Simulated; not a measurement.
# CaWO4: the structure under pressure, part 3 of 3

Aim: for CaWO4, follow the structure under pressure.

DFT PBE, scalar-relativistic, plane waves, PAW.

## (4) Relaxing cell and atoms: 12 GPa

The input, input.yaml:

```yaml
crystal:
  lattice:
    - [-2.6223985, 2.6223985, 5.69065]
    - [2.6223985, -2.6223985, 5.69065]
    - [2.6223985, 2.6223985, -5.69065]
  atoms:
    - { symbol: Ca, position: [0.75, 0.25, 0.5] }
    - { symbol: Ca, position: [0.0, 0.0, 0.0] }
    - { symbol: W, position: [0.25, 0.75, 0.5] }
    - { symbol: W, position: [0.5, 0.5, 0.0] }
    - { symbol: O, position: [0.09499, 0.98566, 0.41337] }
    - { symbol: O, position: [0.73566, 0.82229, 0.39067] }
    - { symbol: O, position: [0.57229, 0.68162, 0.58663] }
    - { symbol: O, position: [0.43162, 0.34499, 0.60933] }
    - { symbol: O, position: [0.65501, 0.26434, 0.08663] }
    - { symbol: O, position: [0.01434, 0.42771, 0.10933] }
    - { symbol: O, position: [0.17771, 0.56838, 0.91337] }
    - { symbol: O, position: [0.31838, 0.90501, 0.89067] }
scf:
  occupations: { method: fixed }
output:
  forces: true
  stress: true
  eigenvalues: true
kpoints:
  mp_grid: { grid: [6, 6, 6] }
hamiltonian:
  xc: pbe
relax:
  f_tol: 0.005
  max_steps: 60
  cell: { stress_tol: 0.03, p_target: 12.0 }
```

Run with:

```console
$ dft run input.yaml --threads 8 --pin off --max-ram 16384MiB --backend cpu --events-out ev --progress --plain --runs-dir out
```

Log:

```text
Warning: RAYON_NUM_THREADS=8 ignored (pool sized by the plan → 8); use --threads N
Engine: dft, x86_64-unknown-linux-gnu
Pseudopotentials: kind: paw
Pseudopotential: Ca, paw, valence charge 10, recommended cutoff 420 eV (normal), Ca.paw
Pseudopotential: W, paw, valence charge 14, recommended cutoff 420 eV (normal), W.paw
Pseudopotential: O, paw, valence charge 6, recommended cutoff 420 eV (normal), O.paw
Functional definition: PBE
  parameter kappa = 0.804
  parameter beta = 0.06672455060314922
  exchange = pbe_x(kappa = kappa, mu = beta*pi^2/3)
  correlation = pbe_c(beta = beta)
Crystal: 12 atoms, lattice volume = 156.538 Å³
Basis set: ecut = 420 eV, 3067 PW (Γ), exchange–correlation on 96×96×96 points (8 copies of the dense FFT grid, shifted against one another)
Bands: 60, of which v1, the nominal top of the filled ones, is band 48 counted from 1 (47 counted from 0)
Symmetry: 8 space group operations
Space group: I41/a (ITA 88), of the structure as read, at distance tolerance 5.4e-5 Å
k-points: 36 of 216
Non-local potential: Ca, projectors of the file, l = 0: 3, l = 1: 2, l = 2: 2
Non-local potential: W, projectors of the file, l = 0: 3, l = 1: 2, l = 2: 2, l = 3: 1
Non-local potential: O, projectors of the file, l = 0: 2, l = 1: 2, l = 2: 1
PAW form: soft (Blöchl's): semilocal exchange-correlation on the pseudo side does not see the compensation charge
PAW one-centre angular grid: Ca, 110 points (default); XC on 64 Gauss nodes
PAW one-centre angular grid: W, 590 points (default); XC on 64 Gauss nodes
PAW one-centre angular grid: O, 110 points (default); XC on 64 Gauss nodes
Initial density: superposition of atomic densities (neutral atoms: chi_scale 0, normalization atom), corrected by the library's trained network
Initial wavefunctions: pseudopotential atomic-orbital guess
Functional: x = pbe(κ = 0.804, μ = 0.2195149727645171), c = pbe(β = 0.06672455060314922)
SCF iter   1: F=—  HF=-28954.741550 eV  |F-HF|=—  |Δ(HF+E_count)|=         —  Δρ=1.23e-3  dr2=8.87e-4  ethr=1.77e-3  ⟨swp⟩=5.1  Hψ=7890  notcnv=0  defer=347
preconditioner: auto → Resta (q_TF=auto, 2.515 Å⁻¹)  ε∞=4.3  [insulator: Δε(μ)=4.441 eV  Ē_g=14.273 eV  n_scr=36 (ndim 8)  ℏωp=25.9 eV  f_vac=0.041  ε∞_Penn≈4.3]
SCF iter   2: F=—  HF=-28954.742679 eV  |F-HF|=—  |Δ(HF+E_count)|=   1.13e-3  Δρ=6.77e-4  dr2=2.25e-4  ethr=9.24e-7  ⟨swp⟩=2.4  Hψ=4315  notcnv=0  defer=360
SCF iter   3: F=—  HF=-28954.743300 eV  |F-HF|=—  |Δ(HF+E_count)|=   6.21e-4  Δρ=2.89e-4  dr2=7.52e-5  ethr=2.35e-7  ⟨swp⟩=2.0  Hψ=2965  notcnv=0  defer=356
SCF iter   4: F=—  HF=-28954.743307 eV  |F-HF|=—  |Δ(HF+E_count)|=   6.47e-6  Δρ=5.55e-5  dr2=2.57e-6  ethr=7.83e-8  ⟨swp⟩=2.1  Hψ=2936  notcnv=0  defer=312
SCF iter   5: F=—  HF=-28954.743310 eV  |F-HF|=—  |Δ(HF+E_count)|=   3.20e-6  Δρ=1.71e-5  dr2=2.70e-7  ethr=2.67e-9  ⟨swp⟩=2.0  Hψ=3239  notcnv=0  defer=313
SCF iter   6: F=-28954.743310 eV  HF=-28954.743310 eV  |F-HF|=3.35e-8  |Δ(HF+E_count)|=   8.79e-8  Δρ=5.17e-6  dr2=3.26e-8  ethr=1.04e-10  ⟨swp⟩=15.3  Hψ=12506  notcnv=0
SCF 1 converged in 6 iterations: F = -28954.743310 eV  dr2 = 3.26e-8
relax step   1: F+E_penalty+E_count = -28954.74331023 eV  Δ(F+E_penalty+E_count) = +0.000e0 eV  max|allowed force component| = 1.317e0 eV/Å  Δτ_max = 0.0000 Å  P = +10.269 GPa  Ω = 156.538 Å³  (6 SCF iters, dr2 threshold 1.00e-7 eV, accepted)
Crystal: 12 atoms, lattice volume = 136.401 Å³
Basis set: ecut = 420 eV, 2623 PW (Γ), exchange–correlation on 96×96×96 points (8 copies of the dense FFT grid, shifted against one another)
Initial density: handed on by an earlier stage of this run
Initial wavefunctions: those handed on with the density
iter 1 solved again at ethr=2.08e-3 eV; its pass at ethr=3.10e-3 eV (dr2=1.99e0 eV) is discarded
SCF iter   1: F=—  HF=-28954.166896 eV  |F-HF|=—  |Δ(HF+E_count)|=         —  Δρ=2.58e-2  dr2=2.00e0  ethr=2.08e-3  ⟨swp⟩=1.0  Hψ=9968  notcnv=0  defer=288
preconditioner: auto → Resta (q_TF=auto, 2.573 Å⁻¹)  ε∞=4.7  [insulator: Δε(μ)=4.476 eV  Ē_g=14.501 eV  n_scr=36 (ndim 8)  ℏωp=27.7 eV  f_vac=0.007  ε∞_Penn≈4.7]
SCF iter   2: F=—  HF=-28953.760044 eV  |F-HF|=—  |Δ(HF+E_count)|=   4.07e-1  Δρ=1.24e-2  dr2=2.24e-1  ethr=2.08e-3  ⟨swp⟩=2.9  Hψ=2926  notcnv=0  defer=323
SCF iter   3: F=—  HF=-28953.705126 eV  |F-HF|=—  |Δ(HF+E_count)|=   5.49e-2  Δρ=5.01e-3  dr2=7.26e-2  ethr=2.33e-4  ⟨swp⟩=2.2  Hψ=2992  notcnv=0  defer=354
SCF iter   4: F=—  HF=-28953.685635 eV  |F-HF|=—  |Δ(HF+E_count)|=   1.95e-2  Δρ=1.66e-3  dr2=4.96e-3  ethr=7.57e-5  ⟨swp⟩=2.8  Hψ=3106  notcnv=0  defer=358
SCF iter   5: F=—  HF=-28953.685447 eV  |F-HF|=—  |Δ(HF+E_count)|=   1.88e-4  Δρ=3.65e-4  dr2=1.62e-4  ethr=5.16e-6  ⟨swp⟩=2.8  Hψ=3631  notcnv=0  defer=359
SCF iter   6: F=—  HF=-28953.685543 eV  |F-HF|=—  |Δ(HF+E_count)|=   9.62e-5  Δρ=7.17e-5  dr2=8.78e-6  ethr=1.69e-7  ⟨swp⟩=2.0  Hψ=2881  notcnv=0  defer=352
SCF iter   7: F=-28953.685558 eV  HF=-28953.685558 eV  |F-HF|=6.15e-7  |Δ(HF+E_count)|=   1.43e-5  Δρ=1.67e-5  dr2=3.75e-7  ethr=1.25e-9  ⟨swp⟩=14.6  Hψ=13507  notcnv=0
SCF 2 converged in 7 iterations: F = -28953.685558 eV  dr2 = 3.75e-7
relax step   2: F+E_penalty+E_count = -28953.68555821 eV  Δ(F+E_penalty+E_count) = +1.058e0 eV  max|allowed force component| = 2.139e-1 eV/Å  Δτ_max = 0.1051 Å  P = +21.252 GPa  Ω = 136.401 Å³  energy of the carried Pulay correction = +8.050e-2 eV  (7 SCF iters, dr2 threshold 1.20e-6 eV, accepted)
Crystal: 12 atoms, lattice volume = 145.419 Å³
Basis set: ecut = 420 eV, 2819 PW (Γ), exchange–correlation on 96×96×96 points (8 copies of the dense FFT grid, shifted against one another)
iter 1 solved again at ethr=3.79e-4 eV; its pass at ethr=3.10e-3 eV (dr2=3.64e-1 eV) is discarded
SCF iter   1: F=—  HF=-28954.682315 eV  |F-HF|=—  |Δ(HF+E_count)|=         —  Δρ=1.20e-2  dr2=3.66e-1  ethr=3.79e-4  ⟨swp⟩=1.0  Hψ=9971  notcnv=0  defer=288
preconditioner: auto → Resta (q_TF=auto, 2.546 Å⁻¹)  ε∞=4.7  [insulator: Δε(μ)=3.893 eV  Ē_g=13.914 eV  n_scr=36 (ndim 8)  ℏωp=26.8 eV  f_vac=0.042  ε∞_Penn≈4.7]
SCF iter   2: F=—  HF=-28954.612890 eV  |F-HF|=—  |Δ(HF+E_count)|=   6.94e-2  Δρ=5.81e-3  dr2=5.72e-2  ethr=3.79e-4  ⟨swp⟩=2.0  Hψ=2812  notcnv=0  defer=352
SCF iter   3: F=—  HF=-28954.600496 eV  |F-HF|=—  |Δ(HF+E_count)|=   1.24e-2  Δρ=2.69e-3  dr2=2.09e-2  ethr=5.95e-5  ⟨swp⟩=2.0  Hψ=2814  notcnv=0  defer=359
SCF iter   4: F=—  HF=-28954.595038 eV  |F-HF|=—  |Δ(HF+E_count)|=   5.46e-3  Δρ=6.89e-4  dr2=7.32e-4  ethr=2.18e-5  ⟨swp⟩=2.9  Hψ=2857  notcnv=0  defer=360
SCF iter   5: F=—  HF=-28954.595184 eV  |F-HF|=—  |Δ(HF+E_count)|=   1.46e-4  Δρ=1.75e-4  dr2=4.65e-5  ethr=7.63e-7  ⟨swp⟩=2.4  Hψ=3505  notcnv=0  defer=360
SCF iter   6: F=—  HF=-28954.595233 eV  |F-HF|=—  |Δ(HF+E_count)|=   4.92e-5  Δρ=4.43e-5  dr2=3.21e-6  ethr=4.84e-8  ⟨swp⟩=2.1  Hψ=2784  notcnv=0  defer=360
SCF iter   7: F=-28954.595240 eV  HF=-28954.595239 eV  |F-HF|=3.17e-7  |Δ(HF+E_count)|=   6.16e-6  Δρ=1.12e-5  dr2=1.94e-7  ethr=1.25e-9  ⟨swp⟩=13.1  Hψ=12620  notcnv=0
SCF 3 converged in 7 iterations: F = -28954.595240 eV  dr2 = 1.94e-7
relax step   3: F+E_penalty+E_count = -28954.59523968 eV  Δ(F+E_penalty+E_count) = -9.097e-1 eV  max|allowed force component| = 7.406e-2 eV/Å  Δτ_max = 0.0497 Å  P = +10.198 GPa  Ω = 145.419 Å³  energy of the carried Pulay correction = +4.312e-2 eV  (7 SCF iters, dr2 threshold 1.20e-6 eV, accepted)
[... 11 lines left out ...]
relax step   4: F+E_penalty+E_count = -28954.48955114 eV  Δ(F+E_penalty+E_count) = +1.057e-1 eV  max|allowed force component| = 3.222e-2 eV/Å  Δτ_max = 0.0120 Å  P = +12.042 GPa  Ω = 143.804 Å³  energy of the carried Pulay correction = +4.965e-2 eV  (6 SCF iters, dr2 threshold 1.20e-6 eV, accepted)
[... 9 lines left out ...]
relax step   5: F+E_penalty+E_count = -28954.48185914 eV  Δ(F+E_penalty+E_count) = +7.692e-3 eV  max|allowed force component| = 5.981e-3 eV/Å  Δτ_max = 0.0017 Å  P = +12.028 GPa  Ω = 143.692 Å³  energy of the carried Pulay correction = +5.010e-2 eV  (5 SCF iters, dr2 threshold 6.49e-8 eV, accepted)
[... 9 lines left out ...]
relax step   6: F+E_penalty+E_count = -28954.48129065 eV  Δ(F+E_penalty+E_count) = +5.685e-4 eV  max|allowed force component| = 1.203e-3 eV/Å  Δτ_max = 0.0004 Å  P = +12.005 GPa  Ω = 143.684 Å³  energy of the carried Pulay correction = +5.013e-2 eV  (5 SCF iters, dr2 threshold 2.44e-9 eV, accepted)
[... 12 lines left out ...]
relax step   7: F+E_penalty+E_count = -28954.44940945 eV  Δ(F+E_penalty+E_count) = +3.188e-2 eV  max|allowed force component| = 8.516e-4 eV/Å  Δτ_max = 0.0000 Å  P = +11.581 GPa  Ω = 143.684 Å³  stress off target by 4.67e-1 GPa  SCF on the basis re-selected at this cell (its energy is not comparable with the rows above)  (7 SCF iters)
[... 11 lines left out ...]
relax step   8: F+E_penalty+E_count = -28954.41835359 eV  Δ(F+E_penalty+E_count) = +3.106e-2 eV  max|allowed force component| = 9.306e-4 eV/Å  Δτ_max = 0.0028 Å  P = +11.981 GPa  Ω = 143.236 Å³  energy of the carried Pulay correction = +1.838e-3 eV  (5 SCF iters, dr2 threshold 5.45e-7 eV, accepted)
[... 10 lines left out ...]
relax step   9: F+E_penalty+E_count = -28954.41630854 eV  Δ(F+E_penalty+E_count) = +2.045e-3 eV  max|allowed force component| = 4.593e-4 eV/Å  Δτ_max = 0.0004 Å  P = +11.997 GPa  Ω = 143.207 Å³  energy of the carried Pulay correction = +1.956e-3 eV  (6 SCF iters, dr2 threshold 2.36e-9 eV, accepted)
iter 1 solved again at ethr=1.59e-8 eV; its pass at ethr=3.10e-3 eV (dr2=1.53e-5 eV) is discarded
SCF iter   1: F=—  HF=-28954.414797 eV  |F-HF|=—  |Δ(HF+E_count)|=         —  Δρ=2.72e-5  dr2=1.56e-7  ethr=1.59e-8  ⟨swp⟩=4.0  Hψ=14451  notcnv=0  defer=360
preconditioner: auto → Resta (q_TF=auto, 2.552 Å⁻¹)  ε∞=4.7  [insulator: Δε(μ)=4.057 eV  Ē_g=14.094 eV  n_scr=36 (ndim 8)  ℏωp=27.1 eV  f_vac=0.031  ε∞_Penn≈4.7]
SCF iter   2: F=—  HF=-28954.414521 eV  |F-HF|=—  |Δ(HF+E_count)|=   2.76e-4  Δρ=1.32e-5  dr2=5.26e-8  ethr=1.62e-10  ⟨swp⟩=2.0  Hψ=3053  notcnv=0  defer=326
SCF iter   3: F=—  HF=-28954.414521 eV  |F-HF|=—  |Δ(HF+E_count)|=   6.27e-8  Δρ=5.87e-6  dr2=7.68e-9  ethr=5.48e-11  ⟨swp⟩=2.1  Hψ=2499  notcnv=0  defer=326
SCF iter   4: F=—  HF=-28954.414521 eV  |F-HF|=—  |Δ(HF+E_count)|=   1.58e-8  Δρ=5.16e-7  dr2=1.12e-10  ethr=8.00e-12  ⟨swp⟩=2.0  Hψ=3023  notcnv=0  defer=326
SCF iter   5: F=-28954.414521 eV  HF=-28954.414521 eV  |F-HF|=2.18e-11  |Δ(HF+E_count)|=  1.49e-10  Δρ=6.42e-8  dr2=3.67e-12  ethr=1.00e-12  ⟨swp⟩=14.6  Hψ=12330  notcnv=0
SCF 10 converged in 5 iterations: F = -28954.414521 eV  dr2 = 3.67e-12
relax step  10: F+E_penalty+E_count = -28954.41452149 eV  Δ(F+E_penalty+E_count) = +1.787e-3 eV  max|allowed force component| = 4.664e-4 eV/Å  Δτ_max = 0.0000 Å  P = +11.983 GPa  Ω = 143.207 Å³  stress off target by 2.55e-2 GPa  SCF on the basis re-selected at this cell (its energy is not comparable with the rows above)  (5 SCF iters)
basis re-selected at this cell: Δ(F+E_penalty+E_count) = +1.787e-3 eV, ΔP = -0.015 GPa vs the last step (what re-selecting the basis moved, of the pressure what is left beyond the Pulay correction that the steps carried, after the strain that the cell walked since its last selection, with what the two solves' SCF thresholds leave and, on support functions, any second-order correction that the steps lacked; it is no measure of the basis error at this ecutwfc). This SCF's stress stands 2.55e-2 GPa from its target on what of the cell is left free (relax.cell.stress_tol is 3.00e-2 GPa) and its largest allowed force component is 4.66e-4 eV/Å (relax.f_tol is 5.00e-3 eV/Å): within both
SCF converged after 5 iterations
Free energy (F): -28954.414521 eV
Harris-Foulkes:  -28954.414521 eV  (|F-HF|=2.18e-11)
Internal energy: -28954.414521 eV  (E = F + TS)
E sigma→0 (E₀):  -28954.414521 eV
Fermi energy:    8.549893 eV
--- Per-component energies (eV) ---
  E_band       = -679.882937
  E_kinetic    = 2866.172819
  E_local      = -5969.143516  (includes V_loc(G=0)·N_el)
  E_nonlocal   = 511.124947
  E_hartree    = 2076.176693
  E_xc         = -1401.413491
  E_vxc        = -1576.375472  (∫ρ·V_xc dr)
  E_paw        = -20106.311376  (= ΣΔE_a)
  E_vpaw       = -664.034725  (= ΣTr[D̂ρ^β])
  E_aug_tail   = 0.019662  (compensation charges beyond the density's cutoff)
  E_ewald      = -6931.040260
  E_smearing   = -0.000000  (= −TS)
  E_closure    = -0.000000  (closes the sum)
  Σ components = -28954.414521   (vs F -28954.414521, Δ=0.00e0)
--- Forces (eV/Å), atoms counted from 1 ---
  atom   1  Ca     0.00000000     0.00000000     0.00000000
  atom   2  Ca    -0.00000000     0.00000000    -0.00000000
  atom   3  W      0.00000000    -0.00000000    -0.00000000
  atom   4  W     -0.00000000    -0.00000000     0.00000000
  atom   5  O     -0.00046636     0.00034448    -0.00025039
  atom   6  O     -0.00034448    -0.00046636    -0.00025039
  atom   7  O      0.00046636    -0.00034448    -0.00025039
  atom   8  O      0.00034448     0.00046636    -0.00025039
  atom   9  O      0.00046636    -0.00034448     0.00025039
  atom  10  O      0.00034448     0.00046636     0.00025039
  atom  11  O     -0.00046636     0.00034448     0.00025039
  atom  12  O     -0.00034448    -0.00046636     0.00025039
  max |Σ_I F_I| component: 8.67e-18 eV/Å
--- Stress (GPa, compression-positive) ---
       11.986590       0.000000       0.000000
       -0.000000      11.986590       0.000000
        0.000000       0.000000      11.974530
  P = ⅓ Tr σ = 11.9826 GPa (119.826 kbar)
--- Band table (eV; the first three rows and the last of 36) ---
  k-point 0: bands = ["-65.1116", "-65.1102", "-29.5680", "-29.5575", "-29.5575", "-29.5458", "-29.5458", "-29.5234", "-28.4997", "-28.4722", "-10.1780", "-9.8803", "-9.8803", "-9.8720", "-9.8720", "-9.5763", "-9.1169", "-7.7433", "-7.6779", "-7.4429", "-7.4429", "-7.3778", "-7.3778", "-7.3444", "3.5736", "3.8464", "3.9537", "3.9537", "4.1184", "4.3890", "4.7184", "5.0947", "5.4933", "5.4933", "5.6891", "5.9872", "6.4069", "6.4069", "6.9482", "7.1547", "7.1547", "7.3345", "7.3415", "7.3415", "7.9821", "8.1841", "8.5499", "8.5499", "12.6068", "13.0320", "13.2313", "13.3480", "14.9798", "14.9798", "15.0245", "15.1391", "15.1391", "15.2385", "16.0010", "16.4164"]
  k-point 1: bands = ["-65.1115", "-65.1102", "-29.5681", "-29.5589", "-29.5569", "-29.5473", "-29.5436", "-29.5243", "-28.4970", "-28.4738", "-10.1793", "-10.0128", "-9.9278", "-9.8902", "-9.8388", "-9.5636", "-8.7736", "-7.8391", "-7.6003", "-7.5997", "-7.5115", "-7.4594", "-7.3435", "-7.2677", "3.6206", "3.6694", "3.9818", "4.1824", "4.3845", "4.5847", "4.8216", "5.0894", "5.1935", "5.3516", "5.5778", "6.0280", "6.3092", "6.5097", "6.7964", "7.0253", "7.2532", "7.2941", "7.4841", "7.4866", "8.0629", "8.0816", "8.2784", "8.4359", "12.6749", "13.0869", "13.2147", "13.3424", "14.6061", "14.7817", "15.0941", "15.2302", "15.5165", "15.5904", "16.2215", "16.5606"]
  k-point 2: bands = ["-65.1112", "-65.1105", "-29.5677", "-29.5623", "-29.5549", "-29.5500", "-29.5382", "-29.5272", "-28.4913", "-28.4788", "-10.1569", "-10.0486", "-10.0202", "-9.8981", "-9.7452", "-9.5728", "-8.2553", "-8.1523", "-7.9266", "-7.6182", "-7.5780", "-7.4625", "-7.2515", "-7.1789", "3.6886", "3.8970", "3.9872", "4.3839", "4.4279", "4.6756", "4.9940", "5.1171", "5.2376", "5.2591", "5.5353", "5.9109", "6.4412", "6.6633", "6.6976", "6.8253", "7.1996", "7.3809", "7.3898", "7.5682", "7.7030", "7.9020", "8.1991", "8.2512", "12.7292", "12.9296", "13.1946", "13.3344", "14.3595", "14.7014", "15.1028", "15.4505", "15.5933", "15.9094", "16.5409", "16.7977"]
  k-point 35: bands = ["-65.1109", "-65.1109", "-29.5649", "-29.5649", "-29.5463", "-29.5463", "-29.5384", "-29.5384", "-28.4854", "-28.4854", "-10.0950", "-10.0950", "-10.0400", "-10.0400", "-9.5970", "-9.5970", "-8.1266", "-8.1266", "-7.7058", "-7.7058", "-7.6814", "-7.6814", "-7.1785", "-7.1785", "3.6095", "3.6095", "4.2688", "4.2688", "4.6070", "4.6070", "4.9125", "4.9125", "4.9888", "4.9888", "6.1991", "6.1991", "6.2286", "6.2286", "6.3969", "6.3969", "7.0051", "7.0051", "8.0178", "8.0178", "8.1009", "8.1009", "8.5416", "8.5416", "12.7675", "12.7675", "13.0914", "13.0914", "14.5188", "14.5188", "15.6821", "15.6821", "15.9425", "15.9425", "16.3795", "16.3795"]
--- Relaxed structure (8 steps of the walk, 8 accepted, 2 SCFs on fresh bases) ---
  F+E_penalty+E_count = -28954.41452149 eV   max|allowed force component| = 4.664e-4 eV/Å   (the final SCF, on the basis selected at the relaxed cell)
  cell:  # Å, volume = 143.2075 Å³
    - [-2.559568518187199, 2.559568518187199, 5.464773444368441]
    - [2.559568518187199, -2.559568518187199, 5.464773444368441]
    - [2.559568518187199, 2.559568518187199, -5.464773444368441]
  atoms:
    - { symbol: Ca, position: [0.75, 0.25000000000000006, 0.5] }
    - { symbol: Ca, position: [3.994649526020728e-19, 5.172520400458994e-19, 3.2450665590100817e-19] }
    - { symbol: W, position: [0.25000000000000006, 0.75, 0.5] }
    - { symbol: W, position: [0.5000000000000001, 0.5000000000000001, 3.2450665590100855e-19] }
    - { symbol: O, position: [0.09758983290709922, 1.0057132463192098, 0.4242214996853577] }
    - { symbol: O, position: [0.75571324631921, 0.8314917466338523, 0.40812341341211067] }
    - { symbol: O, position: [0.5814917466338523, 0.6733683332217416, 0.5757785003146423] }
    - { symbol: O, position: [0.4233683332217415, 0.3475898329070992, 0.5918765865878894] }
    - { symbol: O, position: [0.6524101670929007, 0.24428675368079017, 0.07577850031464223] }
    - { symbol: O, position: [-0.00571324631920983, 0.41850825336614794, 0.09187658658788939] }
    - { symbol: O, position: [0.1685082533661479, 0.5766316667782585, 0.9242214996853577] }
    - { symbol: O, position: [0.3266316667782585, 0.9024101670929009, 0.9081234134121107] }
```

Run time: 15 s. Hardware: 8 threads of Intel Xeon 6975P-C (Granite Rapids), shared host; peak memory 0.94 GiB.

Step by step:

```
step  E - E(step 1) (eV/cell)  largest force component (eV/Å)  pressure (GPa)  volume (Å³)
   1                   0.0000                          1.3175           10.27       156.54
   2                   1.0578                          0.2139           21.25       136.40
   3                   0.1481                          0.0741           10.20       145.42
   4                   0.2538                          0.0322           12.04       143.80
   5                   0.2615                          0.0060           12.03       143.69
   6                   0.2620                          0.0012           12.01       143.68
   7                   0.2939                          0.0009           11.58       143.68
   8                   0.3250                          0.0009           11.98       143.24
   9                   0.3270                          0.0005           12.00       143.21
  10                   0.3288                          0.0005           11.98       143.21
```

Step 1 is the start. Steps 7, 10 each repeat the geometry before them on a plane-wave basis chosen anew, so the energy can jump there without any move.

Lengths and angles in the start's conventional setting:

«Before» is this run's own start.

|  | before | after | change |
| --- | --- | --- | --- |
| a (Å) | 5.245 | 5.119 | -2.4 % |
| b (Å) | 5.245 | 5.119 | -2.4 % |
| c (Å) | 11.381 | 10.930 | -4.0 % |
| volume (Å³/atom) | 13.04 | 11.93 | -8.5 % |
| shortest distance (Å) | 1.763 | 1.793 | +1.7 % |
| space group (0.01 Å) | I4_1/a | I4_1/a | same |

The run keeps the 8 symmetry operations of the start, so it could not have lowered the symmetry.

## (5) Results

The summary covers parts 1 to 3.

```
step  volume (Å³/atom)  pressure (GPa)  energy above the lowest (meV/atom)  gap on the mesh (eV)  time
   2             11.58            16.0                                31.2                  4.04  19 s
   3             11.75            14.0                                15.0                  4.05  15 s
   4             11.93            12.0                                 0.0                  4.06  15 s
```

From 12 to 16 GPa the volume falls by 3.0 %, and the gap on the mesh goes from 4.06 eV to 4.04 eV. The space group stays I4_1/a, which the runs' symmetry holds. These runs have no spin-orbit coupling; with W it would split and shift bands.

These are semilocal Kohn-Sham gaps, which aren't the measured quantity. Such gaps usually fall short of the measured ones.
